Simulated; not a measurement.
This script for a formation energy from the elements of Hf4AgPd and its elements with the program through its Python package holds a mistake.

`hf4agpd.py`:
```python
"""Is Hf4AgPd bound against its elements, after relaxing atoms and volume at fixed cell shape."""

from collections import Counter
import warnings

import dft as az
import numpy as np

OCCUPATIONS = "gaussian"
WIDTH_EV = 0.05

PHASES = {
    "Hf4AgPd": (
        [[3.23493, 0.0, 0.0], [0.0, 3.23493, 0.0], [0.0, 0.0, 11.31383]],
        [
            ("Hf", [0.5, 0.5, 0.17034]),
            ("Hf", [0.0, 0.0, 0.65261]),
            ("Hf", [0.0, 0.0, 0.34739]),
            ("Hf", [0.5, 0.5, 0.82966]),
            ("Ag", [0.0, 0.0, 0.0]),
            ("Pd", [0.5, 0.5, 0.5]),
        ],
    ),
    "Hf": (
        [[3.1967, 0.0, 0.0], [-1.59835, 2.76842, 0.0], [0.0, 0.0, 5.0578]],
        [
            ("Hf", [1 / 3, 2 / 3, 0.25]),
            ("Hf", [2 / 3, 1 / 3, 0.75]),
        ],
    ),
    "Ag": (
        [[0.0, 2.04275, 2.04275], [2.04275, 0.0, 2.04275], [2.04275, 2.04275, 0.0]],
        [
            ("Ag", [0.0, 0.0, 0.0]),
        ],
    ),
    "Pd": (
        [[0.0, 1.9465, 1.9465], [1.9465, 0.0, 1.9465], [1.9465, 1.9465, 0.0]],
        [
            ("Pd", [0.0, 0.0, 0.0]),
        ],
    ),
}


def build(vectors, sites):
    crystal = az.Crystal(lattice=az.Lattice.of(vectors))
    for symbol, position in sites:
        crystal = crystal.atom(symbol, position)
    return crystal


def ground_state(name, crystal):
    calc = (
        crystal.calculation()
        .functional(az.Functional.LDA)
        .basis(31 * az.Ry)
        .k_points(spacing=0.33)
        .occupations(OCCUPATIONS, width=WIDTH_EV)
        .stress()
    )
    calc = calc.relax(force_tolerance=0.01, max_steps=30, fix_cell=["shape"])
    return calc.run()


def counts(outcome):
    return Counter(site.symbol for site in outcome.lattice.sites)

def formation_energy(outcome, mu):
    n = counts(outcome)
    return (outcome.report["energy_sigma0_ev"] - sum(k * mu[element] for element, k in n.items())) / sum(n.values())


def volume_per_atom(outcome):
    return abs(np.linalg.det(outcome.lattice.cell_ang)) / len(outcome.lattice.sites)

warnings.simplefilter("ignore", az.DeckWarning)

phases = {name: build(*cell) for name, cell in PHASES.items()}

done = {}
for name, crystal in phases.items():
    done[name] = ground_state(name, crystal)
    print(f"{name}: {done[name].report['energy_sigma0_ev']:.4f} eV, {len(done[name].lattice.sites)} atoms")

# chemical potentials of the elements at zero temperature
references = {"Hf": "Hf", "Ag": "Ag", "Pd": "Pd"}
mu = {element: done[name].report["energy_sigma0_ev"] / len(done[name].lattice.sites) for element, name in references.items()}

target = done["Hf4AgPd"]
heat = formation_energy(target, mu)
for element, value in mu.items():
    print(f"mu({element}) = {value:.4f} eV from {references[element]}, {volume_per_atom(done[references[element]]):.2f} A^3/atom")
print(f"formation energy of Hf4AgPd: {heat:.4f} eV/atom = {96.4853 * heat:.1f} kJ/mol of atoms")
```

```console
$ python hf4agpd.py
Traceback (most recent call last):
  File "hf4agpd.py", line 83, in <module>
    done[name] = ground_state(name, crystal)
                 ~~~~~~~~~~~~^^^^^^^^^^^^^^^
  File "hf4agpd.py", line 58, in ground_state
    .k_points(spacing=0.33)
     ^^^^^^^^
AttributeError: 'Calculation' object has no attribute 'k_points'. Did you mean: 'kpoints'?
$ echo $?
1
```

Why does it end like this?

The fault: the chain has no step of that name. Mended:

```diff
--- before
+++ after
@@ -8,2 +8,3 @@
 
+KSPACING = 0.33
 OCCUPATIONS = "gaussian"
@@ -57,3 +58,3 @@
         .basis(31 * az.Ry)
-        .k_points(spacing=0.33)
+        .kpoints(spacing=KSPACING)
         .occupations(OCCUPATIONS, width=WIDTH_EV)
```

The mended script runs so:

```console
$ python hf4agpd.py
Hf4AgPd: -76212.1420 eV, 6 atoms
Hf: -30953.7064 eV, 2 atoms
Ag: -7458.1731 eV, 1 atoms
Pd: -6844.5940 eV, 1 atoms
mu(Hf) = -15476.8532 eV from Hf, 20.87 A^3/atom
mu(Ag) = -7458.1731 eV from Ag, 15.99 A^3/atom
mu(Pd) = -6844.5940 eV from Pd, 14.12 A^3/atom
formation energy of Hf4AgPd: -0.3270 eV/atom = -31.6 kJ/mol of atoms
```

Reading the output:
- Absolute energies stand on the zero of these potentials, so only differences at equal settings mean something.
- Atoms and volume are relaxed with the cell's shape held, which in cells of lower than cubic symmetry can hide stresses and shift volumes.
- Spin-orbit coupling, which matters for elements this heavy, is left out.
- The cells come from databases of deposited and of computed structures, and not all need be stable phases.
- The compound is the structure given, not necessarily its lowest; energies are at zero temperature, with no correction for gases. A semilocal functional's error on such energies is often 0.05 to 0.1 eV an atom, and 0.1 to 0.3 eV against gases such as O2 or F2.
- Run time: 3 min on 1 thread of AMD EPYC 7571 (shared host), peak memory 0.58 GiB.
